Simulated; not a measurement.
# LiBeB: which structure is lowest, part 3 of 3

2 trial structures of LiBeB are relaxed, then compared.

DFT PBEsol, scalar-relativistic, plane waves, PAW. The steps go on from the part before.

**7. Relaxing cell and atoms (candidate B)**

input.yaml

```yaml
crystal:
  lattice:
    - [3.2814741335, 0.0, 0.0]
    - [-1.6407370667, 2.8418399615, 0.0]
    - [0.0, 0.0, 12.40853]
  atoms:
    - { symbol: Li, position: [0.0, 0.0, 0.429609] }
    - { symbol: Li, position: [0.33333333, 0.66666667, 0.092268] }
    - { symbol: Li, position: [0.33333333, 0.66666667, 0.291109] }
    - { symbol: Li, position: [0.66666667, 0.33333333, 0.753962] }
    - { symbol: Be, position: [0.66666667, 0.33333333, 0.561662] }
    - { symbol: Be, position: [0.33333333, 0.66666667, 0.892334] }
    - { symbol: Be, position: [0.66666667, 0.33333333, 0.938771] }
    - { symbol: Be, position: [0.0, 0.0, 0.611135] }
    - { symbol: B, position: [0.0, 0.0, 0.207533] }
    - { symbol: B, position: [0.33333333, 0.66666667, 0.578085] }
    - { symbol: B, position: [0.66666667, 0.33333333, 0.206782] }
    - { symbol: B, position: [0.0, 0.0, 0.906253] }
basis:
  ecutwfc: 420
kpoints:
  mp_grid: { grid: [12, 12, 4] }
hamiltonian:
  xc: pbesol
scf:
  occupations: { method: gaussian, width: 0.1 }
output:
  forces: true
  stress: true
  eigenvalues: true
relax:
  adjacent_minimum: "off"
  f_tol: 0.01
  max_steps: 80
  cell: { stress_tol: 0.05 }
```

The run is started by

```
$ dft run input.yaml --threads 1 --pin off --max-ram 2560MiB --backend cpu --events-out ev --progress --plain --runs-dir out
```

Log:

```text
Warning: RAYON_NUM_THREADS=1 ignored (pool sized by the plan → 1); use --threads N
Engine: dft, aarch64-unknown-linux-gnu
Pseudopotentials: kind: paw
Pseudopotential: Li, paw, valence charge 3, recommended cutoff 420 eV (normal), Li.paw
Pseudopotential: Be, paw, valence charge 2, recommended cutoff 420 eV (normal), Be.paw
Pseudopotential: B, paw, valence charge 3, recommended cutoff 420 eV (normal), B.paw
Functional definition: PBEsol
  exchange = pbesol_x
  correlation = pbesol_c
Crystal: 12 atoms, lattice volume = 115.715 Å³
Basis set: ecut = 420 eV, 2333 PW (Γ), exchange–correlation on 48×48×180 points (8 copies of the dense FFT grid, shifted against one another)
Bands: 28, of which v1, the nominal top of the filled ones, is band 16 counted from 1 (15 counted from 0)
Symmetry: 6 space group operations
Space group: P3m1 (ITA 156), of the structure as read, at distance tolerance 4.9e-5 Å
k-points: 69 of 576 (time reversal used)
Non-local potential: Li, projectors of the file, l = 0: 3, l = 1: 2, l = 2: 1
Non-local potential: Be, projectors of the file, l = 0: 2, l = 1: 2, l = 2: 1
Non-local potential: B, projectors of the file, l = 0: 2, l = 1: 2, l = 2: 1
PAW form: soft (Blöchl's): semilocal exchange-correlation on the pseudo side does not see the compensation charge
PAW frozen core: Be, regenerated for the run's functional, and the local potential with it (the file was generated under x = pbe(κ = 0.804, μ = 0.2195149727645171), c = pbe(β = 0.06672455060314922))
PAW frozen core: B, regenerated for the run's functional, and the local potential with it (the file was generated under x = pbe(κ = 0.804, μ = 0.2195149727645171), c = pbe(β = 0.06672455060314922))
PAW one-centre angular grid: Li, 110 points (default); XC on 64 Gauss nodes
PAW one-centre angular grid: Be, 110 points (default); XC on 64 Gauss nodes
PAW one-centre angular grid: B, 110 points (default); XC on 64 Gauss nodes
Initial density: superposition of atomic densities (neutral atoms: chi_scale 0, normalization atom), corrected by the library's trained network
Initial wavefunctions: pseudopotential atomic-orbital guess
Functional: x = pbesol(κ = 0.804, μ = 0.12345679012345678), c = pbesol(β = 0.046)
SCF iter   1: F=—  HF=-1784.070688 eV  |F-HF|=—  |Δ(HF+E_count)|=         —  Δρ=5.79e-3  dr2=4.40e-1  ethr=1.77e-3  ⟨swp⟩=7.4  Hψ=10651  notcnv=0  defer=117
preconditioner: auto → none  [metal: Δε(μ)=0.074 eV  Ē_g=9.252 eV  σ=0.100 eV  W_gap=0.38  n_scr=8 (ndim 8)  ℏωp=16.9 eV  f_vac=0.000  D(μ)=1.25/eV (n_scr^D=4)  sad-step TF]
SCF iter   2: F=—  HF=-1784.061629 eV  |F-HF|=—  |Δ(HF+E_count)|=   9.06e-3  Δρ=5.36e-3  dr2=3.93e-1  ethr=1.38e-3  ⟨swp⟩=1.0  Hψ=2484  notcnv=0  defer=133
SCF iter   3: F=—  HF=-1784.019714 eV  |F-HF|=—  |Δ(HF+E_count)|=   4.19e-2  Δρ=1.86e-3  dr2=2.37e-2  ethr=1.23e-3  ⟨swp⟩=2.0  Hψ=1973  notcnv=0  defer=138
SCF iter   4: F=—  HF=-1784.022476 eV  |F-HF|=—  |Δ(HF+E_count)|=   2.76e-3  Δρ=1.67e-3  dr2=5.39e-2  ethr=7.41e-5  ⟨swp⟩=2.1  Hψ=2923  notcnv=0  defer=290
SCF iter   5: F=—  HF=-1784.015941 eV  |F-HF|=—  |Δ(HF+E_count)|=   6.53e-3  Δρ=3.29e-4  dr2=3.26e-4  ethr=7.41e-5  ⟨swp⟩=2.0  Hψ=1963  notcnv=0  defer=290
SCF iter   6: F=—  HF=-1784.015894 eV  |F-HF|=—  |Δ(HF+E_count)|=   4.69e-5  Δρ=1.24e-4  dr2=5.80e-5  ethr=1.02e-6  ⟨swp⟩=2.0  Hψ=2168  notcnv=0  defer=290
SCF iter   7: F=—  HF=-1784.015959 eV  |F-HF|=—  |Δ(HF+E_count)|=   6.54e-5  Δρ=7.10e-5  dr2=7.58e-5  ethr=1.81e-7  ⟨swp⟩=2.0  Hψ=2196  notcnv=0  defer=288
SCF iter   8: F=—  HF=-1784.015951 eV  |F-HF|=—  |Δ(HF+E_count)|=   7.93e-6  Δρ=2.04e-5  dr2=4.10e-7  ethr=1.81e-7  ⟨swp⟩=1.9  Hψ=1738  notcnv=0  defer=287
SCF iter   9: F=-1784.015951 eV  HF=-1784.015951 eV  |F-HF|=1.21e-8  |Δ(HF+E_count)|=   1.73e-7  Δρ=4.73e-6  dr2=3.40e-8  ethr=3.13e-10  ⟨swp⟩=10.7  Hψ=9749  notcnv=0
SCF 1 converged in 9 iterations: F = -1784.015951 eV  dr2 = 3.40e-8
relax step   1: F+E_penalty+E_count = -1784.01595138 eV  Δ(F+E_penalty+E_count) = +0.000e0 eV  max|allowed force component| = 9.050e-2 eV/Å  Δτ_max = 0.0000 Å  P = -1.112 GPa  Ω = 115.715 Å³  (9 SCF iters, dr2 threshold 1.00e-7 eV, accepted)
Crystal: 12 atoms, lattice volume = 114.744 Å³
Basis set: ecut = 420 eV, 2321 PW (Γ), exchange–correlation on 48×48×180 points (8 copies of the dense FFT grid, shifted against one another)
Initial density: handed on by an earlier stage of this run
Initial wavefunctions: those handed on with the density
iter 1 solved again at ethr=2.79e-4 eV; its pass at ethr=3.10e-3 eV (dr2=8.92e-2 eV) is discarded
SCF iter   1: F=—  HF=-1784.041882 eV  |F-HF|=—  |Δ(HF+E_count)|=         —  Δρ=3.86e-3  dr2=9.38e-2  ethr=2.79e-4  ⟨swp⟩=1.8  Hψ=8878  notcnv=0
preconditioner: auto → none  [metal: Δε(μ)=0.066 eV  Ē_g=9.281 eV  σ=0.100 eV  W_gap=0.36  n_scr=8 (ndim 8)  ℏωp=17.0 eV  f_vac=0.000  D(μ)=1.32/eV (n_scr^D=4)]
SCF iter   2: F=—  HF=-1784.048646 eV  |F-HF|=—  |Δ(HF+E_count)|=   6.76e-3  Δρ=2.95e-3  dr2=1.80e-1  ethr=2.79e-4  ⟨swp⟩=2.3  Hψ=3272  notcnv=0  defer=1
SCF iter   3: F=—  HF=-1784.027542 eV  |F-HF|=—  |Δ(HF+E_count)|=   2.11e-2  Δρ=1.09e-3  dr2=2.20e-3  ethr=2.79e-4  ⟨swp⟩=1.9  Hψ=2393  notcnv=0  defer=6
SCF iter   4: F=—  HF=-1784.027418 eV  |F-HF|=—  |Δ(HF+E_count)|=   1.24e-4  Δρ=3.49e-4  dr2=3.14e-4  ethr=6.86e-6  ⟨swp⟩=1.3  Hψ=2285  notcnv=0  defer=6
SCF iter   5: F=—  HF=-1784.027459 eV  |F-HF|=—  |Δ(HF+E_count)|=   4.08e-5  Δρ=1.86e-4  dr2=1.59e-4  ethr=9.83e-7  ⟨swp⟩=2.0  Hψ=2072  notcnv=0  defer=8
SCF iter   6: F=—  HF=-1784.027444 eV  |F-HF|=—  |Δ(HF+E_count)|=   1.43e-5  Δρ=7.17e-5  dr2=6.41e-6  ethr=4.96e-7  ⟨swp⟩=1.0  Hψ=1706  notcnv=0  defer=8
SCF iter   7: F=-1784.027445 eV  HF=-1784.027445 eV  |F-HF|=2.06e-8  |Δ(HF+E_count)|=   4.40e-7  Δρ=1.79e-5  dr2=2.48e-7  ethr=3.75e-9  ⟨swp⟩=8.0  Hψ=8704  notcnv=0
SCF 2 converged in 7 iterations: F = -1784.027445 eV  dr2 = 2.48e-7
relax step   2: F+E_penalty+E_count = -1784.02744487 eV  Δ(F+E_penalty+E_count) = -1.149e-2 eV  max|allowed force component| = 5.584e-2 eV/Å  Δτ_max = 0.0423 Å  P = -0.537 GPa  Ω = 114.744 Å³  energy of the carried Pulay correction = +4.622e-4 eV  (7 SCF iters, dr2 threshold 1.20e-6 eV, accepted)
Crystal: 12 atoms, lattice volume = 112.678 Å³
Basis set: ecut = 420 eV, 2225 PW (Γ), exchange–correlation on 48×48×180 points (8 copies of the dense FFT grid, shifted against one another)
iter 1 solved again at ethr=1.10e-3 eV; its pass at ethr=3.10e-3 eV (dr2=3.51e-1 eV) is discarded
SCF iter   1: F=—  HF=-1784.091062 eV  |F-HF|=—  |Δ(HF+E_count)|=         —  Δρ=7.80e-3  dr2=3.78e-1  ethr=1.10e-3  ⟨swp⟩=1.3  Hψ=10186  notcnv=0
preconditioner: auto → none  [metal: Δε(μ)=0.068 eV  Ē_g=9.375 eV  σ=0.100 eV  W_gap=0.36  n_scr=8 (ndim 8)  ℏωp=17.1 eV  f_vac=0.000  D(μ)=1.15/eV (n_scr^D=4)]
SCF iter   2: F=—  HF=-1784.105607 eV  |F-HF|=—  |Δ(HF+E_count)|=   1.45e-2  Δρ=5.63e-3  dr2=5.78e-1  ethr=1.10e-3  ⟨swp⟩=2.9  Hψ=3832  notcnv=0  defer=26
SCF iter   3: F=—  HF=-1784.032881 eV  |F-HF|=—  |Δ(HF+E_count)|=   7.27e-2  Δρ=2.16e-3  dr2=3.63e-3  ethr=1.10e-3  ⟨swp⟩=2.0  Hψ=2677  notcnv=0  defer=188
SCF iter   4: F=—  HF=-1784.032645 eV  |F-HF|=—  |Δ(HF+E_count)|=   2.37e-4  Δρ=5.92e-4  dr2=4.82e-4  ethr=1.13e-5  ⟨swp⟩=2.4  Hψ=2438  notcnv=0  defer=204
SCF iter   5: F=—  HF=-1784.032765 eV  |F-HF|=—  |Δ(HF+E_count)|=   1.20e-4  Δρ=2.58e-4  dr2=5.48e-4  ethr=1.51e-6  ⟨swp⟩=2.0  Hψ=2050  notcnv=0  defer=240
SCF iter   6: F=—  HF=-1784.032704 eV  |F-HF|=—  |Δ(HF+E_count)|=   6.15e-5  Δρ=8.25e-5  dr2=1.86e-5  ethr=1.51e-6  ⟨swp⟩=2.0  Hψ=1869  notcnv=0  defer=240
SCF iter   7: F=-1784.032703 eV  HF=-1784.032703 eV  |F-HF|=9.23e-8  |Δ(HF+E_count)|=   1.00e-6  Δρ=2.30e-5  dr2=4.77e-7  ethr=2.67e-9  ⟨swp⟩=8.4  Hψ=9897  notcnv=0
SCF 3 converged in 7 iterations: F = -1784.032703 eV  dr2 = 4.77e-7
relax step   3: F+E_penalty+E_count = -1784.03270264 eV  Δ(F+E_penalty+E_count) = -5.258e-3 eV  max|allowed force component| = 7.987e-2 eV/Å  Δτ_max = 0.0838 Å  P = +0.349 GPa  Ω = 112.678 Å³  energy of the carried Pulay correction = +1.459e-3 eV  (7 SCF iters, dr2 threshold 8.53e-7 eV, accepted)
Crystal: 12 atoms, lattice volume = 113.513 Å³
Basis set: ecut = 420 eV, 2249 PW (Γ), exchange–correlation on 48×48×180 points (8 copies of the dense FFT grid, shifted against one another)
iter 1 solved again at ethr=2.23e-4 eV; its pass at ethr=3.10e-3 eV (dr2=7.14e-2 eV) is discarded
SCF iter   1: F=—  HF=-1784.044664 eV  |F-HF|=—  |Δ(HF+E_count)|=         —  Δρ=3.15e-3  dr2=6.93e-2  ethr=2.23e-4  ⟨swp⟩=1.7  Hψ=8713  notcnv=0
preconditioner: auto → none  [metal: Δε(μ)=0.030 eV  Ē_g=9.340 eV  σ=0.100 eV  W_gap=0.17  n_scr=8 (ndim 8)  ℏωp=17.1 eV  f_vac=0.000  D(μ)=1.21/eV (n_scr^D=4)]
SCF iter   2: F=—  HF=-1784.049706 eV  |F-HF|=—  |Δ(HF+E_count)|=   5.04e-3  Δρ=2.50e-3  dr2=1.40e-1  ethr=2.17e-4  ⟨swp⟩=2.1  Hψ=3246  notcnv=0  defer=1
SCF iter   3: F=—  HF=-1784.034352 eV  |F-HF|=—  |Δ(HF+E_count)|=   1.54e-2  Δρ=8.58e-4  dr2=1.91e-3  ethr=2.17e-4  ⟨swp⟩=1.4  Hψ=1978  notcnv=0  defer=1
SCF iter   4: F=—  HF=-1784.034230 eV  |F-HF|=—  |Δ(HF+E_count)|=   1.22e-4  Δρ=3.06e-4  dr2=6.01e-5  ethr=5.97e-6  ⟨swp⟩=1.4  Hψ=2161  notcnv=0  defer=1
SCF iter   5: F=—  HF=-1784.034266 eV  |F-HF|=—  |Δ(HF+E_count)|=   3.67e-5  Δρ=6.22e-5  dr2=3.57e-6  ethr=1.88e-7  ⟨swp⟩=2.2  Hψ=2482  notcnv=0  defer=1
SCF iter   6: F=—  HF=-1784.034267 eV  |F-HF|=—  |Δ(HF+E_count)|=   8.95e-7  Δρ=1.59e-5  dr2=3.12e-6  ethr=1.25e-9  ⟨swp⟩=7.7  Hψ=9068  notcnv=0
SCF iter   7: F=-1784.034267 eV  HF=-1784.034267 eV  |F-HF|=1.34e-7  |Δ(HF+E_count)|=   3.75e-7  Δρ=5.86e-6  dr2=1.64e-7  ethr=1.25e-9  ⟨swp⟩=3.4  Hψ=6113  notcnv=0
SCF 4 converged in 7 iterations: F = -1784.034267 eV  dr2 = 1.64e-7
relax step   4: F+E_penalty+E_count = -1784.03426661 eV  Δ(F+E_penalty+E_count) = -1.564e-3 eV  max|allowed force component| = 4.431e-2 eV/Å  Δτ_max = 0.0344 Å  P = +0.005 GPa  Ω = 113.513 Å³  energy of the carried Pulay correction = +1.054e-3 eV  (7 SCF iters, dr2 threshold 3.99e-7 eV, accepted)
Crystal: 12 atoms, lattice volume = 113.551 Å³
iter 1 solved again at ethr=9.72e-6 eV; its pass at ethr=3.10e-3 eV (dr2=3.11e-3 eV) is discarded
SCF iter   1: F=—  HF=-1784.034919 eV  |F-HF|=—  |Δ(HF+E_count)|=         —  Δρ=6.93e-4  dr2=3.17e-3  ethr=9.72e-6  ⟨swp⟩=1.8  Hψ=7749  notcnv=0
preconditioner: auto → none  [metal: Δε(μ)=0.052 eV  Ē_g=9.335 eV  σ=0.100 eV  W_gap=0.29  n_scr=8 (ndim 8)  ℏωp=17.1 eV  f_vac=0.000  D(μ)=1.19/eV (n_scr^D=4)]
SCF iter   2: F=—  HF=-1784.035104 eV  |F-HF|=—  |Δ(HF+E_count)|=   1.85e-4  Δρ=5.19e-4  dr2=5.47e-3  ethr=9.72e-6  ⟨swp⟩=2.0  Hψ=2336  notcnv=0
SCF iter   3: F=—  HF=-1784.034461 eV  |F-HF|=—  |Δ(HF+E_count)|=   6.43e-4  Δρ=2.02e-4  dr2=5.72e-5  ethr=9.72e-6  ⟨swp⟩=1.4  Hψ=1976  notcnv=0
SCF iter   4: F=—  HF=-1784.034485 eV  |F-HF|=—  |Δ(HF+E_count)|=   2.39e-5  Δρ=5.95e-5  dr2=4.84e-6  ethr=1.79e-7  ⟨swp⟩=1.8  Hψ=2055  notcnv=0
SCF iter   5: F=—  HF=-1784.034485 eV  |F-HF|=—  |Δ(HF+E_count)|=   6.63e-7  Δρ=2.44e-5  dr2=5.52e-6  ethr=1.51e-8  ⟨swp⟩=2.0  Hψ=2325  notcnv=0
SCF iter   6: F=-1784.034485 eV  HF=-1784.034485 eV  |F-HF|=1.32e-8  |Δ(HF+E_count)|=   6.41e-7  Δρ=7.27e-6  dr2=5.18e-8  ethr=3.84e-10  ⟨swp⟩=4.3  Hψ=7290  notcnv=0
SCF 5 converged in 6 iterations: F = -1784.034485 eV  dr2 = 5.18e-8
relax step   5: F+E_penalty+E_count = -1784.03448472 eV  Δ(F+E_penalty+E_count) = -2.181e-4 eV  max|allowed force component| = 8.199e-3 eV/Å  Δτ_max = 0.0096 Å  P = -0.010 GPa  Ω = 113.551 Å³  energy of the carried Pulay correction = +1.036e-3 eV  (6 SCF iters, dr2 threshold 1.23e-7 eV, accepted)
Initial wavefunctions: pseudopotential atomic-orbital guess (no wavefunctions were taken with the density)
iter 1 solved again at ethr=6.66e-6 eV; its pass at ethr=3.10e-3 eV (dr2=2.13e-3 eV) is discarded
SCF iter   1: F=—  HF=-1784.033514 eV  |F-HF|=—  |Δ(HF+E_count)|=         —  Δρ=2.52e-5  dr2=1.34e-7  ethr=6.66e-6  ⟨swp⟩=2.3  Hψ=14291  notcnv=0
eigensolver tolerance schedule: the retry pair's looser diagonalisation over-reported the residual by 15841.93 of it (diagonalisation noise at an unbounded share of the residual, at the tolerance the schedule requests for it); recorded, not acted on — ethr = c·dr2/N_el stays at c = 1.0e-1
preconditioner: auto → none  [metal: Δε(μ)=0.043 eV  Ē_g=9.337 eV  σ=0.100 eV  W_gap=0.24  n_scr=8 (ndim 8)  ℏωp=17.1 eV  f_vac=0.000  D(μ)=1.19/eV (n_scr^D=4)]
SCF iter   2: F=—  HF=-1784.033545 eV  |F-HF|=—  |Δ(HF+E_count)|=   3.09e-5  Δρ=1.37e-5  dr2=5.87e-8  ethr=4.20e-10  ⟨swp⟩=2.8  Hψ=3289  notcnv=0
SCF iter   3: F=—  HF=-1784.033545 eV  |F-HF|=—  |Δ(HF+E_count)|=   1.14e-7  Δρ=5.98e-6  dr2=9.13e-8  ethr=1.83e-10  ⟨swp⟩=2.1  Hψ=2374  notcnv=0
SCF iter   4: F=—  HF=-1784.033545 eV  |F-HF|=—  |Δ(HF+E_count)|=   1.13e-8  Δρ=1.03e-6  dr2=3.23e-9  ethr=1.83e-10  ⟨swp⟩=1.8  Hψ=2162  notcnv=0
SCF iter   5: F=—  HF=-1784.033545 eV  |F-HF|=—  |Δ(HF+E_count)|=  1.64e-10  Δρ=2.48e-7  dr2=3.35e-10  ethr=1.01e-11  ⟨swp⟩=1.7  Hψ=2060  notcnv=0
SCF iter   6: F=-1784.033545 eV  HF=-1784.033545 eV  |F-HF|=1.30e-11  |Δ(HF+E_count)|=  2.77e-11  Δρ=1.40e-7  dr2=2.83e-11  ethr=1.00e-12  ⟨swp⟩=5.2  Hψ=5579  notcnv=0
SCF 6 converged in 6 iterations: F = -1784.033545 eV  dr2 = 2.83e-11
relax step   6: F+E_penalty+E_count = -1784.03354519 eV  Δ(F+E_penalty+E_count) = +9.395e-4 eV  max|allowed force component| = 8.221e-3 eV/Å  Δτ_max = 0.0000 Å  P = -0.020 GPa  Ω = 113.551 Å³  stress off target by 2.58e-2 GPa  SCF on the basis re-selected at this cell (its energy is not comparable with the rows above)  (6 SCF iters)
basis re-selected at this cell: Δ(F+E_penalty+E_count) = +9.395e-4 eV, ΔP = -0.010 GPa vs the last step (what re-selecting the basis moved, of the pressure what is left beyond the Pulay correction that the steps carried, after the strain that the cell walked since its last selection, with what the two solves' SCF thresholds leave and, on support functions, any second-order correction that the steps lacked; it is no measure of the basis error at this ecutwfc). This SCF's stress stands 2.58e-2 GPa from its target on what of the cell is left free (relax.cell.stress_tol is 5.00e-2 GPa) and its largest allowed force component is 8.22e-3 eV/Å (relax.f_tol is 1.00e-2 eV/Å): within both
SCF converged after 6 iterations
Free energy (F): -1784.033545 eV
Harris-Foulkes:  -1784.033545 eV  (|F-HF|=1.30e-11)
Internal energy: -1784.027617 eV  (E = F + TS)
E sigma→0 (E₀):  -1784.030581 eV
Entropy (-TS):   -0.005928 eV (-0.494 meV/atom)
Fermi energy:    5.642510 eV
--- Per-component energies (eV) ---
  E_band       = -297.221134
  E_kinetic    = 365.492613
  E_local      = -657.528594  (includes V_loc(G=0)·N_el)
  E_nonlocal   = -66.484356
  E_hartree    = 207.638595
  E_xc         = -248.671333
  E_vxc        = -290.387178  (∫ρ·V_xc dr)
  E_paw        = -609.735583  (= ΣΔE_a)
  E_vpaw       = -63.590837  (= ΣTr[D̂ρ^β])
  E_aug_tail   = 0.000032  (compensation charges beyond the density's cutoff)
  E_ewald      = -774.835960
  E_core_change = 0.096969  (= ΣΔE_core)
  E_smearing   = -0.005928  (= −TS)
  E_closure    = 0.000000  (closes the sum)
  Σ components = -1784.033545   (vs F -1784.033545, Δ=0.00e0)
--- Forces (eV/Å), atoms counted from 1 ---
  atom   1  Li     0.00000000    -0.00000000    -0.00012502
  atom   2  Li     0.00000000    -0.00000000    -0.00822127
  atom   3  Li     0.00000000     0.00000000     0.00101166
  atom   4  Li     0.00000000    -0.00000000     0.00042954
  atom   5  Be     0.00000000    -0.00000000     0.00293972
  atom   6  Be     0.00000000    -0.00000000    -0.00104518
  atom   7  Be    -0.00000000     0.00000000     0.00750785
  atom   8  Be    -0.00000000     0.00000000    -0.00806945
  atom   9  B      0.00000000    -0.00000000     0.00130051
  atom  10  B     -0.00000000     0.00000000     0.00266798
  atom  11  B      0.00000000     0.00000000     0.00364898
  atom  12  B     -0.00000000     0.00000000    -0.00204659
  max |Σ_I F_I| component: 1.27e-6 eV/Å
--- Stress (GPa, compression-positive) ---
       -0.016844       0.000000      -0.000000
        0.000000      -0.016844       0.000000
       -0.000000       0.000000      -0.025760
  P = ⅓ Tr σ = -0.0198 GPa (-0.198 kbar)
--- Band table (eV; the first three rows and the last of 69) ---
  k-point 0: bands = ["-40.3976", "-40.0376", "-39.4628", "-39.2742", "-5.0607", "-4.9336", "-4.6445", "0.2490", "0.7069", "2.3853", "5.7481", "5.7481", "5.8329", "5.9308", "5.9308", "6.1453", "6.1453", "8.1399", "8.1399", "8.3449", "8.3449", "9.2409", "10.0973", "10.0973", "10.2044", "12.2400", "13.2903", "13.7932"]
  k-point 1: bands = ["-40.3976", "-40.0376", "-39.4628", "-39.2742", "-5.0461", "-4.9566", "-4.6352", "0.1280", "0.9457", "2.1921", "5.7481", "5.7481", "5.9307", "5.9307", "6.1363", "6.1451", "6.1451", "8.1394", "8.1394", "8.3454", "8.3454", "8.4216", "10.0977", "10.0977", "11.0318", "12.2507", "13.2688", "13.8047"]
  k-point 2: bands = ["-40.3976", "-40.0376", "-39.4628", "-39.2742", "-5.0154", "-4.9951", "-4.6266", "0.0498", "1.2019", "1.9455", "5.7482", "5.7482", "5.9306", "5.9306", "6.1450", "6.1450", "6.5820", "7.7351", "8.1389", "8.1389", "8.3460", "8.3460", "10.0981", "10.0981", "11.6428", "12.2887", "13.2164", "13.8376"]
  k-point 68: bands = ["-40.3882", "-40.0302", "-39.4546", "-39.2659", "-1.9698", "-1.7697", "-1.2773", "-1.2523", "-0.1979", "-0.0612", "0.0626", "0.2127", "1.0911", "4.4214", "4.4793", "4.5260", "5.4884", "6.1506", "6.7153", "7.4646", "8.0663", "9.6646", "11.6239", "12.1671", "12.3470", "13.0910", "13.5066", "14.8547"]
--- Relaxed structure (5 steps of the walk, 5 accepted, 1 SCFs on fresh bases) ---
  F+E_penalty+E_count = -1784.03354519 eV   max|allowed force component| = 8.221e-3 eV/Å   (the final SCF, on the basis selected at the relaxed cell)
  cell:  # Å, volume = 113.5510 Å³
    - [3.2721343543585832, -2.8785417638354862e-11, -9.676106950872053e-19]
    - [-1.6360671771543627, 2.8337514754847177, 1.935221390144933e-18]
    - [-3.6589123819370985e-18, 6.337422145957961e-18, 12.246108020342064]
  atoms:
    - { symbol: Li, position: [-6.099385864132992e-30, 6.004450192104932e-19, 0.4253182528591706] }
    - { symbol: Li, position: [0.3333333333333333, 0.6666666666666669, 0.09714819305867402] }
    - { symbol: Li, position: [0.3333333333333333, 0.6666666666666669, 0.2974013544899237] }
    - { symbol: Li, position: [0.6666666666666665, 0.3333333333333335, 0.7510922629160185] }
    - { symbol: Be, position: [0.6666666666666665, 0.3333333333333335, 0.5557523943905768] }
    - { symbol: Be, position: [0.3333333333333333, 0.6666666666666669, 0.8912839968857909] }
    - { symbol: Be, position: [0.6666666666666665, 0.3333333333333335, 0.9370151528177001] }
    - { symbol: Be, position: [-5.8235199500001886e-30, 5.733447500624047e-19, 0.6070379098946072] }
    - { symbol: B, position: [1.0716336431667773e-29, -1.05476453552987e-18, 0.2150702894607801] }
    - { symbol: B, position: [0.3333333333333333, 0.6666666666666669, 0.5724426149309412] }
    - { symbol: B, position: [0.6666666666666665, 0.3333333333333335, 0.2151873168577454] }
    - { symbol: B, position: [-2.131907257132752e-30, 2.0987266787592257e-19, 0.9047532614380733] }
```

Wall time 2.5 min (1 thread of Arm Neoverse V1, shared host); peak memory 0.47 GiB.

Step by step:

| step | E - E(step 1) (eV/cell) | largest force component (eV/Å) | pressure (GPa) | volume (Å³) |
| --- | --- | --- | --- | --- |
| 1 | 0.0000 | 0.0905 | -1.11 | 115.71 |
| 2 | -0.0115 | 0.0558 | -0.54 | 114.74 |
| 3 | -0.0168 | 0.0799 | 0.35 | 112.68 |
| 4 | -0.0183 | 0.0443 | 0.01 | 113.51 |
| 5 | -0.0185 | 0.0082 | -0.01 | 113.55 |
| 6 | -0.0176 | 0.0082 | -0.02 | 113.55 |

Step 1 is the start. Step 6 repeats the geometry before it on a plane-wave basis chosen anew for that cell, so its energy need not be comparable with the rows above.

|  | before | after | change |
| --- | --- | --- | --- |
| a (Å) | 3.281 | 3.272 | -0.3 % |
| b (Å) | 3.281 | 3.272 | -0.3 % |
| c (Å) | 12.409 | 12.246 | -1.3 % |
| volume (Å³/atom) | 9.64 | 9.46 | -1.9 % |
| shortest distance (Å) | 1.895 | 1.889 | -0.3 % |
| space group (0.01 Å) | P3m1 | P3m1 | same |

The run keeps the 6 symmetry operations of the start, so it could not have lowered the symmetry.

**8. Results**

The summary covers parts 1 to 3.

Formation energies count from the elements, computed with the same settings in runs not shown here.

```
candidate                                                             start  space group at the end  atoms  volume (Å³/atom)  energy above the lowest (meV/atom)  gap on the mesh (eV)  formation energy (eV/atom)
        A  structure listed in a database for this formula (P2_1/m, No. 11)                  P2_1/m      6             10.27                                 0.0                  0.00                      -0.120
        B   structure listed in a database for this formula (P3m1, No. 156)                    P3m1     12              9.46                               123.1                  0.00                      +0.003
```

In words: A (P2_1/m) is lowest, 123 meV/atom under B. The ranking holds among these candidates alone. With -0.12 eV/atom the lowest lies under the elements, which doesn't yet make it stable against other compounds of them.
